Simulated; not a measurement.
# Ti2O: energy over the lattice constants a and c, part 2 of 3

A grid of calculations on Ti₂O (P-3m1, No. 164; 3 atoms in the cell), to see where the energy is lowest and how it rises around there.

DFT PBE+U, scalar-relativistic, plane waves, PAW. Earlier steps stand in the parts before.

## (3) The relaxation

Input file input.yaml:

```yaml
crystal:
  lattice:
    - [2.9975021811, 0.0, 0.0]
    - [-1.4987510906, 2.5959130367, 0.0]
    - [0.0, 0.0, 4.8771226979]
  atoms:
    - { symbol: Ti, position: [0.6666666667, 0.3333333333, 0.2680854167] }
    - { symbol: Ti, position: [0.3333333333, 0.6666666667, 0.7319145833] }
    - { symbol: O, position: [0.0, 0.0, 0.0] }
basis:
  ecutwfc: 520.0
kpoints:
  mp_grid: { grid: [18, 18, 10] }
hamiltonian:
  xc: pbe
  pseudopotentials: { kind: paw, paw: { folder: soft_1 } }
  hubbard: { sites: [{ species: Ti, l: d, u_eff: 4.0 }] }
scf:
  occupations: { method: gaussian, width: 0.1 }
output:
  forces: true
  stress: true
  eigenvalues: true
relax:
  adjacent_minimum: "off"
  f_tol: 0.005
  max_steps: 80
  cell: { stress_tol: 0.05 }
```

Run with:

```bash
$ dft run input.yaml --threads 2 --pin off --max-ram 4096MiB --backend cpu --events-out ev --progress --plain --runs-dir out
```

Output:

```text
Warning: RAYON_NUM_THREADS=2 ignored (pool sized by the plan → 2); use --threads N
Ti: projections on atomic orbitals take those of the free atom [Ne] 3s2 3p6 3d2 4s2, of charge +0.00 (hamiltonian.pseudopotentials.projection_atoms); the dataset's partial waves leave at most 4.5e-7 of an orbital's norm unspanned inside its sphere
O: projections on atomic orbitals take those of the free atom [He] 2s2 2p4, of charge +0.00 (hamiltonian.pseudopotentials.projection_atoms); the dataset's partial waves leave at most 1.9e-8 of an orbital's norm unspanned inside its sphere
[... 9 set-up lines as earlier in the session ...]
Crystal: 3 atoms, lattice volume = 37.950 Å³
Basis set: ecut = 520 eV, 1039 PW (Γ), exchange–correlation on 48×48×80 points (8 copies of the dense FFT grid, shifted against one another)
Bands: 19, of which v1, the nominal top of the filled ones, is band 15 counted from 1 (14 counted from 0)
[... 1 set-up line as earlier in the session ...]
Space group: P-3m1 (ITA 164), of the structure as read, at distance tolerance 3.4e-5 Å
k-points: 330 of 3240
[... 5 set-up lines as earlier in the session ...]
Initial density: superposition of atomic densities (chi_scale 0.1, normalization cell, long waves of neutral atoms under a Hubbard term (reshape's long-wave potential 0.15 eV rms, cloud 2.26 Å wide))
[... 2 set-up lines as earlier in the session ...]
SCF iter   1: F=—  HF=-5564.402118 eV  |F-HF|=—  |Δ(HF+E_count)|=         —  Δρ=1.35e-1  dr2=1.44e1  ethr=3.10e-3  ⟨swp⟩=3.5  Hψ=23872  notcnv=0
preconditioner: auto → Kerker (q_TF=auto, 2.623 Å⁻¹)  [metal: Δε(μ)=0.009 eV  Ē_g=6.942 eV  σ=0.100 eV  W_gap=0.05  n_scr=10 (ndim 8)  ℏωp=22.6 eV  f_vac=0.000  D(μ)=0.88/eV (n_scr^D=2)]
SCF iter   2: F=—  HF=-5562.583690 eV  |F-HF|=—  |Δ(HF+E_count)|=    1.82e0  Δρ=5.52e-2  dr2=3.47e0  ethr=3.10e-3  ⟨swp⟩=2.7  Hψ=12988  notcnv=0
SCF iter   3: F=—  HF=-5562.087441 eV  |F-HF|=—  |Δ(HF+E_count)|=   4.96e-1  Δρ=3.05e-2  dr2=1.61e0  ethr=3.10e-3  ⟨swp⟩=2.1  Hψ=12075  notcnv=0
SCF iter   4: F=—  HF=-5561.671246 eV  |F-HF|=—  |Δ(HF+E_count)|=   4.16e-1  Δρ=9.17e-3  dr2=8.52e-2  ethr=3.10e-3  ⟨swp⟩=2.7  Hψ=9821  notcnv=0
SCF iter   5: F=—  HF=-5561.659070 eV  |F-HF|=—  |Δ(HF+E_count)|=   1.22e-2  Δρ=3.62e-3  dr2=3.36e-3  ethr=2.84e-4  ⟨swp⟩=2.1  Hψ=11075  notcnv=0
SCF iter   6: F=—  HF=-5561.661449 eV  |F-HF|=—  |Δ(HF+E_count)|=   2.38e-3  Δρ=1.35e-3  dr2=4.95e-4  ethr=1.12e-5  ⟨swp⟩=2.0  Hψ=8363  notcnv=0
SCF iter   7: F=—  HF=-5561.661757 eV  |F-HF|=—  |Δ(HF+E_count)|=   3.07e-4  Δρ=5.76e-4  dr2=8.21e-5  ethr=1.65e-6  ⟨swp⟩=3.0  Hψ=11615  notcnv=0
SCF iter   8: F=—  HF=-5561.661791 eV  |F-HF|=—  |Δ(HF+E_count)|=   3.41e-5  Δρ=1.48e-4  dr2=7.26e-6  ethr=2.74e-7  ⟨swp⟩=2.0  Hψ=10973  notcnv=0
SCF iter   9: F=—  HF=-5561.661790 eV  |F-HF|=—  |Δ(HF+E_count)|=   2.45e-7  Δρ=7.34e-5  dr2=1.67e-6  ethr=2.42e-8  ⟨swp⟩=2.0  Hψ=10576  notcnv=0
SCF iter  10: F=—  HF=-5561.661790 eV  |F-HF|=—  |Δ(HF+E_count)|=   2.10e-7  Δρ=1.64e-5  dr2=1.03e-7  ethr=5.56e-9  ⟨swp⟩=2.9  Hψ=10544  notcnv=0
SCF iter  11: F=-5561.661790 eV  HF=-5561.661790 eV  |F-HF|=8.74e-10  |Δ(HF+E_count)|=   6.74e-9  Δρ=3.81e-6  dr2=2.97e-9  ethr=3.33e-10  ⟨swp⟩=6.3  Hψ=27464  notcnv=0
SCF 1 converged in 11 iterations: F = -5561.661790 eV  dr2 = 2.97e-9
relax step   1: F+E_penalty+E_count = -5561.66179028 eV  Δ(F+E_penalty+E_count) = +0.000e0 eV  max|allowed force component| = 3.170e-2 eV/Å  Δτ_max = 0.0000 Å  P = +0.001 GPa  Ω = 37.950 Å³  (11 SCF iters, dr2 threshold 1.00e-7 eV, accepted)
Crystal: 3 atoms, lattice volume = 37.889 Å³
[... 2 set-up lines as earlier in the session ...]
iter 1 solved again at ethr=1.29e-6 eV; its pass at ethr=3.10e-3 eV (dr2=3.87e-4 eV) is discarded
SCF iter   1: F=—  HF=-5561.662062 eV  |F-HF|=—  |Δ(HF+E_count)|=         —  Δρ=6.80e-4  dr2=3.74e-4  ethr=1.29e-6  ⟨swp⟩=2.5  Hψ=39342  notcnv=0
preconditioner: auto → Kerker (q_TF=auto, 2.624 Å⁻¹)  [metal: Δε(μ)=0.005 eV  Ē_g=8.017 eV  σ=0.100 eV  W_gap=0.03  n_scr=10 (ndim 8)  ℏωp=22.6 eV  f_vac=0.000  D(μ)=1.39/eV (n_scr^D=10)]
SCF iter   2: F=—  HF=-5561.662038 eV  |F-HF|=—  |Δ(HF+E_count)|=   2.43e-5  Δρ=4.64e-4  dr2=1.81e-4  ethr=1.25e-6  ⟨swp⟩=1.0  Hψ=6270  notcnv=0
SCF iter   3: F=—  HF=-5561.662000 eV  |F-HF|=—  |Δ(HF+E_count)|=   3.74e-5  Δρ=2.46e-4  dr2=3.64e-5  ethr=6.04e-7  ⟨swp⟩=2.0  Hψ=8346  notcnv=0
SCF iter   4: F=—  HF=-5561.661991 eV  |F-HF|=—  |Δ(HF+E_count)|=   9.58e-6  Δρ=8.49e-5  dr2=2.64e-6  ethr=1.21e-7  ⟨swp⟩=2.0  Hψ=8538  notcnv=0
SCF iter   5: F=—  HF=-5561.661991 eV  |F-HF|=—  |Δ(HF+E_count)|=   4.11e-7  Δρ=3.68e-5  dr2=3.13e-7  ethr=8.80e-9  ⟨swp⟩=2.3  Hψ=8723  notcnv=0
SCF iter   6: F=-5561.661991 eV  HF=-5561.661991 eV  |F-HF|=1.76e-8  |Δ(HF+E_count)|=   2.07e-7  Δρ=1.27e-5  dr2=5.45e-8  ethr=9.68e-10  ⟨swp⟩=5.2  Hψ=25791  notcnv=0
SCF 2 converged in 6 iterations: F = -5561.661991 eV  dr2 = 5.45e-8
relax step   2: F+E_penalty+E_count = -5561.66199141 eV  Δ(F+E_penalty+E_count) = -2.011e-4 eV  max|allowed force component| = 2.154e-2 eV/Å  Δτ_max = 0.0024 Å  P = +0.240 GPa  Ω = 37.889 Å³  energy of the carried Pulay correction = +1.584e-5 eV  (6 SCF iters, dr2 threshold 2.90e-7 eV, accepted)
Crystal: 3 atoms, lattice volume = 37.984 Å³
iter 1 solved again at ethr=1.80e-7 eV; its pass at ethr=3.10e-3 eV (dr2=5.40e-5 eV) is discarded
SCF iter   1: F=—  HF=-5561.661975 eV  |F-HF|=—  |Δ(HF+E_count)|=         —  Δρ=4.24e-4  dr2=5.00e-5  ethr=1.80e-7  ⟨swp⟩=2.9  Hψ=39832  notcnv=0
preconditioner: auto → Kerker (q_TF=auto, 2.623 Å⁻¹)  [metal: Δε(μ)=0.008 eV  Ē_g=7.997 eV  σ=0.100 eV  W_gap=0.04  n_scr=10 (ndim 8)  ℏωp=22.5 eV  f_vac=0.000  D(μ)=1.38/eV (n_scr^D=8)]
SCF iter   2: F=—  HF=-5561.661976 eV  |F-HF|=—  |Δ(HF+E_count)|=   6.54e-7  Δρ=2.36e-4  dr2=2.10e-5  ethr=1.67e-7  ⟨swp⟩=1.6  Hψ=6519  notcnv=0
SCF iter   3: F=—  HF=-5561.661976 eV  |F-HF|=—  |Δ(HF+E_count)|=   2.53e-7  Δρ=1.32e-4  dr2=7.95e-6  ethr=7.00e-8  ⟨swp⟩=2.0  Hψ=8360  notcnv=0
SCF iter   4: F=—  HF=-5561.661974 eV  |F-HF|=—  |Δ(HF+E_count)|=   1.54e-6  Δρ=3.39e-5  dr2=6.70e-7  ethr=2.65e-8  ⟨swp⟩=2.0  Hψ=8222  notcnv=0
SCF iter   5: F=-5561.661974 eV  HF=-5561.661974 eV  |F-HF|=5.22e-9  |Δ(HF+E_count)|=   9.69e-8  Δρ=8.87e-6  dr2=2.72e-8  ethr=7.05e-10  ⟨swp⟩=5.2  Hψ=26839  notcnv=0
SCF 3 converged in 5 iterations: F = -5561.661974 eV  dr2 = 2.72e-8
relax step   3: F+E_penalty+E_count = -5561.66197390 eV  Δ(F+E_penalty+E_count) = +1.751e-5 eV  max|allowed force component| = 1.966e-2 eV/Å  Δτ_max = 0.0026 Å  P = -0.222 GPa  Ω = 37.984 Å³  energy of the carried Pulay correction = -8.748e-6 eV  (5 SCF iters, dr2 threshold 2.11e-7 eV, accepted)
Crystal: 3 atoms, lattice volume = 37.937 Å³
iter 1 solved again at ethr=5.04e-8 eV; its pass at ethr=3.10e-3 eV (dr2=1.51e-5 eV) is discarded
SCF iter   1: F=—  HF=-5561.662045 eV  |F-HF|=—  |Δ(HF+E_count)|=         —  Δρ=2.30e-4  dr2=1.44e-5  ethr=5.04e-8  ⟨swp⟩=2.3  Hψ=38898  notcnv=0
preconditioner: auto → Kerker (q_TF=auto, 2.624 Å⁻¹)  [metal: Δε(μ)=0.009 eV  Ē_g=8.011 eV  σ=0.100 eV  W_gap=0.05  n_scr=10 (ndim 8)  ℏωp=22.6 eV  f_vac=0.000  D(μ)=1.38/eV (n_scr^D=8)]
SCF iter   2: F=—  HF=-5561.662046 eV  |F-HF|=—  |Δ(HF+E_count)|=   6.26e-7  Δρ=1.34e-4  dr2=6.31e-6  ethr=4.79e-8  ⟨swp⟩=1.1  Hψ=6314  notcnv=0
SCF iter   3: F=—  HF=-5561.662046 eV  |F-HF|=—  |Δ(HF+E_count)|=   2.22e-7  Δρ=8.18e-5  dr2=2.75e-6  ethr=2.10e-8  ⟨swp⟩=2.0  Hψ=8499  notcnv=0
SCF iter   4: F=—  HF=-5561.662046 eV  |F-HF|=—  |Δ(HF+E_count)|=   5.35e-7  Δρ=2.11e-5  dr2=2.40e-7  ethr=9.16e-9  ⟨swp⟩=2.0  Hψ=8189  notcnv=0
SCF iter   5: F=-5561.662046 eV  HF=-5561.662046 eV  |F-HF|=2.16e-9  |Δ(HF+E_count)|=   2.96e-8  Δρ=6.59e-6  dr2=1.12e-8  ethr=4.18e-10  ⟨swp⟩=4.2  Hψ=20072  notcnv=0
SCF 4 converged in 5 iterations: F = -5561.662046 eV  dr2 = 1.12e-8
relax step   4: F+E_penalty+E_count = -5561.66204574 eV  Δ(F+E_penalty+E_count) = -7.184e-5 eV  max|allowed force component| = 1.122e-3 eV/Å  Δτ_max = 0.0014 Å  P = +0.006 GPa  Ω = 37.937 Å³  energy of the carried Pulay correction = +3.346e-6 eV  (5 SCF iters, dr2 threshold 1.25e-7 eV, accepted)
[... 1 set-up line as earlier in the session ...]
iter 1 solved again at ethr=9.76e-9 eV; its pass at ethr=3.10e-3 eV (dr2=2.93e-6 eV) is discarded
SCF iter   1: F=—  HF=-5561.662041 eV  |F-HF|=—  |Δ(HF+E_count)|=         —  Δρ=6.86e-6  dr2=1.12e-8  ethr=9.76e-9  ⟨swp⟩=3.0  Hψ=41075  notcnv=0
preconditioner: auto → Kerker (q_TF=auto, 2.624 Å⁻¹)  [metal: Δε(μ)=0.009 eV  Ē_g=8.010 eV  σ=0.100 eV  W_gap=0.05  n_scr=10 (ndim 8)  ℏωp=22.6 eV  f_vac=0.000  D(μ)=1.38/eV (n_scr^D=8)]
SCF iter   2: F=—  HF=-5561.662041 eV  |F-HF|=—  |Δ(HF+E_count)|=   1.91e-9  Δρ=3.53e-6  dr2=4.94e-9  ethr=3.75e-11  ⟨swp⟩=2.4  Hψ=10370  notcnv=0
SCF iter   3: F=—  HF=-5561.662041 eV  |F-HF|=—  |Δ(HF+E_count)|=   1.95e-9  Δρ=2.28e-6  dr2=1.53e-9  ethr=1.65e-11  ⟨swp⟩=2.0  Hψ=7955  notcnv=0
SCF iter   4: F=—  HF=-5561.662041 eV  |F-HF|=—  |Δ(HF+E_count)|=  4.08e-10  Δρ=6.17e-7  dr2=9.46e-11  ethr=5.11e-12  ⟨swp⟩=2.1  Hψ=8821  notcnv=0
SCF iter   5: F=-5561.662041 eV  HF=-5561.662041 eV  |F-HF|=3.64e-12  |Δ(HF+E_count)|=  4.55e-11  Δρ=2.58e-7  dr2=1.59e-11  ethr=1.00e-12  ⟨swp⟩=5.5  Hψ=24492  notcnv=0
SCF 5 converged in 5 iterations: F = -5561.662041 eV  dr2 = 1.59e-11
relax step   5: F+E_penalty+E_count = -5561.66204129 eV  Δ(F+E_penalty+E_count) = +4.456e-6 eV  max|allowed force component| = 9.833e-4 eV/Å  Δτ_max = 0.0000 Å  P = +0.005 GPa  Ω = 37.937 Å³  stress off target by 1.23e-2 GPa  SCF on the basis re-selected at this cell (its energy is not comparable with the rows above)  (5 SCF iters)
basis re-selected at this cell: Δ(F+E_penalty+E_count) = +4.456e-6 eV, ΔP = -0.000 GPa vs the last step (what re-selecting the basis moved, of the pressure what is left beyond the Pulay correction that the steps carried, after the strain that the cell walked since its last selection, with what the two solves' SCF thresholds leave and, on support functions, any second-order correction that the steps lacked; it is no measure of the basis error at this ecutwfc). This SCF's stress stands 1.23e-2 GPa from its target on what of the cell is left free (relax.cell.stress_tol is 5.00e-2 GPa) and its largest allowed force component is 9.83e-4 eV/Å (relax.f_tol is 5.00e-3 eV/Å): within both
SCF converged after 5 iterations
Free energy (F): -5561.662041 eV
Harris-Foulkes:  -5561.662041 eV  (|F-HF|=3.64e-12)
Internal energy: -5561.655131 eV  (E = F + TS)
E sigma→0 (E₀):  -5561.658586 eV
Entropy (-TS):   -0.006910 eV (-2.303 meV/atom)
Fermi energy:    15.139067 eV
--- Per-component energies (eV) ---
  E_band       = -283.140388
  E_kinetic    = 728.334909
  E_local      = -1916.782151  (includes V_loc(G=0)·N_el)
  E_nonlocal   = 171.707674
  E_hartree    = 750.072830
  E_xc         = -304.739258
  E_vxc        = -383.491637  (∫ρ·V_xc dr)
  E_hubbard    = 7.913543  (on-site DFT+U / exact-exchange correction)
  E_vhub       = 4.705887  (the Hubbard potential's part of the band-sum identity)
  E_paw        = -2245.254942  (= ΣΔE_a)
  E_vpaw       = -387.760828  (= ΣTr[D̂ρ^β])
  E_aug_tail   = 0.000162  (compensation charges beyond the density's cutoff)
  E_ewald      = -2752.907899
  E_smearing   = -0.006910  (= −TS)
  E_closure    = 0.000000  (closes the sum)
  Σ components = -5561.662041   (vs F -5561.662041, Δ=0.00e0)
--- Forces (eV/Å), atoms counted from 1 ---
  atom   1  Ti     0.00000000    -0.00000000    -0.00098330
  atom   2  Ti     0.00000000     0.00000000     0.00098330
  atom   3  O      0.00000000    -0.00000000     0.00000000
  max |Σ_I F_I| component: 2.31e-18 eV/Å
--- Stress (GPa, compression-positive) ---
        0.001706      -0.000000       0.000000
       -0.000000       0.001706      -0.000000
       -0.000000      -0.000000       0.012286
  P = ⅓ Tr σ = 0.0052 GPa (0.052 kbar)
--- Band table (eV; the first three rows and the last of 330) ---
  k-point 0: bands = ["-43.0650", "-42.9549", "-19.5898", "-19.0902", "-19.0902", "-19.0179", "-19.0179", "-18.9857", "-6.0457", "7.4111", "9.2075", "9.2075", "10.7174", "14.6508", "15.0355", "15.6817", "15.6817", "16.2148", "16.2148"]
  k-point 1: bands = ["-43.0630", "-42.9573", "-19.5760", "-19.0891", "-19.0891", "-19.0190", "-19.0190", "-19.0008", "-6.0413", "7.3514", "9.2025", "9.2025", "10.8552", "14.4773", "15.2023", "15.6546", "15.6546", "16.2237", "16.2237"]
  k-point 2: bands = ["-43.0573", "-42.9641", "-19.5360", "-19.0861", "-19.0861", "-19.0441", "-19.0219", "-19.0219", "-6.0300", "7.2085", "9.1894", "9.1894", "11.2251", "14.1867", "15.4619", "15.5712", "15.5712", "16.3313", "16.3313"]
  k-point 329: bands = ["-42.9420", "-42.9420", "-19.4321", "-19.4321", "-19.3699", "-19.3420", "-19.0774", "-19.0774", "-5.4426", "7.5772", "7.5772", "8.2510", "14.1250", "14.3046", "14.3046", "16.2183", "16.2183", "16.5566", "17.6796"]
Occupation matrices written to <dir>
--- Relaxed structure (4 steps of the walk, 4 accepted, 1 SCFs on fresh bases) ---
  F+E_penalty+E_count = -5561.66204129 eV   max|allowed force component| = 9.833e-4 eV/Å   (the final SCF, on the basis selected at the relaxed cell)
  cell:  # Å, volume = 37.9371 Å³
    - [2.9938187651833132, 2.883180591480841e-11, 5.1536723594070184e-33]
    - [-1.496909382616626, 2.5927231049608923, -8.411429407420403e-34]
    - [8.385345838994539e-33, 3.2609678262756535e-33, 4.887456568850992]
  atoms:
    - { symbol: Ti, position: [0.6666666666666665, 0.33333333333333326, 0.2688408497915508] }
    - { symbol: Ti, position: [0.33333333333333337, 0.6666666666666666, 0.7311591502084492] }
    - { symbol: O, position: [-5.304591506870897e-35, -2.5760711762172335e-36, 0.0] }
```

Wall time 1.8 min (2 threads of Arm Neoverse N1, shared host); peak memory 0.8 GiB.

Relaxation path:

| step | E - E(step 1) (eV/cell) | largest force component (eV/Å) | pressure (GPa) | volume (Å³) |
| --- | --- | --- | --- | --- |
| 1 | 0.0000 | 0.0317 | 0.00 | 37.95 |
| 2 | -0.0002 | 0.0215 | 0.24 | 37.89 |
| 3 | -0.0002 | 0.0197 | -0.22 | 37.98 |
| 4 | -0.0003 | 0.0011 | 0.01 | 37.94 |
| 5 | -0.0003 | 0.0010 | 0.01 | 37.94 |

Step 1 is the start. Step 5 repeats the geometry before it on a plane-wave basis chosen anew for that cell, so its energy need not be comparable with the rows above.

|  | before | after | change |
| --- | --- | --- | --- |
| a (Å) | 2.998 | 2.994 | -0.1 % |
| b (Å) | 2.998 | 2.994 | -0.1 % |
| c (Å) | 4.877 | 4.887 | +0.2 % |
| volume (Å³/atom) | 12.65 | 12.65 | 0.0 % |
| shortest distance (Å) | 2.169 | 2.171 | +0.1 % |
| space group (0.01 Å) | P-3m1 | P-3m1 | same |

Forces and stress were held to the start's 12 operations: a distortion of lower symmetry was not tested.

## (4) The zero of the map

Input file input.yaml:

```yaml
crystal:
  lattice:
    - [2.9938187652, 0.0, 0.0]
    - [-1.4969093826, 2.592723105, 0.0]
    - [0.0, 0.0, 4.8874565689]
  atoms:
    - { symbol: Ti, position: [0.6666666667, 0.3333333333, 0.2688408498] }
    - { symbol: Ti, position: [0.3333333333, 0.6666666667, 0.7311591502] }
    - { symbol: O, position: [0.0, 0.0, 0.0] }
basis:
  ecutwfc: 520.0
kpoints:
  mp_grid: { grid: [15, 15, 8] }
hamiltonian:
  xc: pbe
  pseudopotentials: { kind: paw, paw: { folder: soft_1 } }
  hubbard: { sites: [{ species: Ti, l: d, u_eff: 4.0 }] }
scf:
  occupations: { method: gaussian, width: 0.15 }
output:
  forces: true
  stress: true
  eigenvalues: true
```

Run with:

```bash
$ dft run input.yaml --threads 2 --pin off --max-ram 4096MiB --backend cpu --events-out ev --progress --plain --runs-dir out
```

Output, cut to the lines that bear on the results:

```text
Warning: RAYON_NUM_THREADS=2 ignored (pool sized by the plan → 2); use --threads N
Ti: projections on atomic orbitals take those of the free atom [Ne] 3s2 3p6 3d2 4s2, of charge +0.00 (hamiltonian.pseudopotentials.projection_atoms); the dataset's partial waves leave at most 4.5e-7 of an orbital's norm unspanned inside its sphere
[...]
--- Stress (GPa, compression-positive) ---
        0.038855      -0.000000       0.000000
        0.000000       0.038855      -0.000000
        0.000000      -0.000000       0.053813
  P = ⅓ Tr σ = 0.0438 GPa (0.438 kbar)
--- Band table (eV; the first three rows and the last of 192) ---
  k-point 0: bands = ["-43.0638", "-42.9538", "-19.5863", "-19.0904", "-19.0904", "-19.0181", "-19.0181", "-18.9821", "-6.0445", "7.4104", "9.2088", "9.2088", "10.7169", "14.6479", "15.0319", "15.6828", "15.6828", "16.2167", "16.2167"]
[...]
Occupation matrices written to <dir>
```

Run time: 15 s. Hardware: 2 threads of Arm Neoverse N1, shared host; peak memory 0.56 GiB.

## (5) The grid

The energy is mapped over the lattice constants a and c of the conventional cell.

- lattice constant a (and b): 7 values from 2.784 to 3.203 Å
- lattice constant c: 7 values from 4.643 to 5.132 Å

Nothing else is relaxed (fractional coordinates fixed). Energies count from the relaxed crystal. Points are written as (first, second).

Of the runs on the grid, 8 are shown in the steps below; the others differ only in the two coordinates.

## (6) The run at (2.784 Å, 4.643 Å)

input.yaml, as its differences from that of step 4:

```diff
@@ -2,5 +2,5 @@
   lattice:
-    - [2.9938187652, 0.0, 0.0]
-    - [-1.4969093826, 2.592723105, 0.0]
-    - [0.0, 0.0, 4.8874565689]
+    - [2.7843, 0.0, 0.0]
+    - [-1.39215, 2.4112745318, 0.0]
+    - [0.0, 0.0, 4.6431]
   atoms:
```

Run with:

```bash
$ dft run input.yaml --threads 2 --pin off --max-ram 4096MiB --backend cpu --events-out ev --progress --plain --runs-dir out
```

Output, cut to the lines that bear on the results:

```text
Warning: RAYON_NUM_THREADS=2 ignored (pool sized by the plan → 2); use --threads N
Ti: projections on atomic orbitals take those of the free atom [Ne] 3s2 3p6 3d2 4s2, of charge +0.00 (hamiltonian.pseudopotentials.projection_atoms); the dataset's partial waves leave at most 4.5e-7 of an orbital's norm unspanned inside its sphere
[...]
--- Stress (GPa, compression-positive) ---
       52.896556       0.000000       0.000000
        0.000000      52.896556       0.000000
        0.000000       0.000000      46.351330
  P = ⅓ Tr σ = 50.7148 GPa (507.148 kbar)
--- Band table (eV; the first three rows and the last of 192) ---
  k-point 0: bands = ["-39.0954", "-38.8672", "-16.0200", "-14.9039", "-14.9039", "-14.8500", "-14.7911", "-14.7911", "-3.4575", "9.9358", "11.9374", "11.9374", "14.4933", "18.2533", "18.5686", "19.3499", "19.3499", "20.0801", "20.0801"]
[...]
Occupation matrices written to <dir>
```

Wall time 14 s (2 threads of Arm Neoverse N1, shared host); peak memory 0.51 GiB.

Energy on the map's scale: 303 meV/atom.

## (7) Grid point (2.784 Å, 5.132 Å)

input.yaml, as its differences from that of step 6:

```diff
@@ -4,3 +4,3 @@
     - [-1.39215, 2.4112745318, 0.0]
-    - [0.0, 0.0, 4.6431]
+    - [0.0, 0.0, 5.1318]
   atoms:
```

Run with:

```bash
$ dft run input.yaml --threads 2 --pin off --max-ram 4096MiB --backend cpu --events-out ev --progress --plain --runs-dir out
```

Output, cut to the lines that bear on the results:

```text
Warning: RAYON_NUM_THREADS=2 ignored (pool sized by the plan → 2); use --threads N
Ti: projections on atomic orbitals take those of the free atom [Ne] 3s2 3p6 3d2 4s2, of charge +0.00 (hamiltonian.pseudopotentials.projection_atoms); the dataset's partial waves leave at most 4.5e-7 of an orbital's norm unspanned inside its sphere
[...]
--- Stress (GPa, compression-positive) ---
       30.188494       0.000000       0.000000
        0.000000      30.188494      -0.000000
        0.000000      -0.000000       2.438829
  P = ⅓ Tr σ = 20.9386 GPa (209.386 kbar)
--- Band table (eV; the first three rows and the last of 192) ---
  k-point 0: bands = ["-41.2099", "-41.0989", "-17.9028", "-17.2355", "-16.9944", "-16.9944", "-16.9463", "-16.9463", "-4.8252", "8.5811", "11.1544", "11.1544", "12.0885", "16.0154", "16.2195", "17.3275", "17.3275", "17.9318", "17.9318"]
[...]
Occupation matrices written to <dir>
```

Wall time 15 s (2 threads of Arm Neoverse N1, shared host); peak memory 0.53 GiB.

That is 153 meV/atom from the zero.

## (8) Point (2.994 Å, 5.132 Å)

input.yaml, as its differences from that of step 7:

```diff
@@ -2,4 +2,4 @@
   lattice:
-    - [2.7843, 0.0, 0.0]
-    - [-1.39215, 2.4112745318, 0.0]
+    - [2.9938187652, 0.0, 0.0]
+    - [-1.4969093826, 2.592723105, 0.0]
     - [0.0, 0.0, 5.1318]
```

Run with:

```bash
$ dft run input.yaml --threads 2 --pin off --max-ram 4096MiB --backend cpu --events-out ev --progress --plain --runs-dir out
```

Output, cut to the lines that bear on the results:

```text
Warning: RAYON_NUM_THREADS=2 ignored (pool sized by the plan → 2); use --threads N
Ti: projections on atomic orbitals take those of the free atom [Ne] 3s2 3p6 3d2 4s2, of charge +0.00 (hamiltonian.pseudopotentials.projection_atoms); the dataset's partial waves leave at most 4.5e-7 of an orbital's norm unspanned inside its sphere
[...]
--- Stress (GPa, compression-positive) ---
       -4.032467       0.000000       0.000000
        0.000000      -4.032467       0.000000
        0.000000       0.000000     -13.453922
  P = ⅓ Tr σ = -7.1730 GPa (-71.730 kbar)
--- Band table (eV; the first three rows and the last of 192) ---
  k-point 0: bands = ["-43.9836", "-43.9070", "-20.4437", "-19.9927", "-19.9927", "-19.9868", "-19.9450", "-19.9450", "-6.5818", "6.8150", "8.8504", "8.8504", "9.7642", "13.7062", "14.0183", "14.8166", "14.8166", "15.3057", "15.3057"]
[...]
Occupation matrices written to <dir>
```

It took 16 s on 2 threads of Arm Neoverse N1, shared host; peak memory 0.57 GiB.

Energy on the map's scale: 28 meV/atom.

(Part 2 of 3 ends here.)
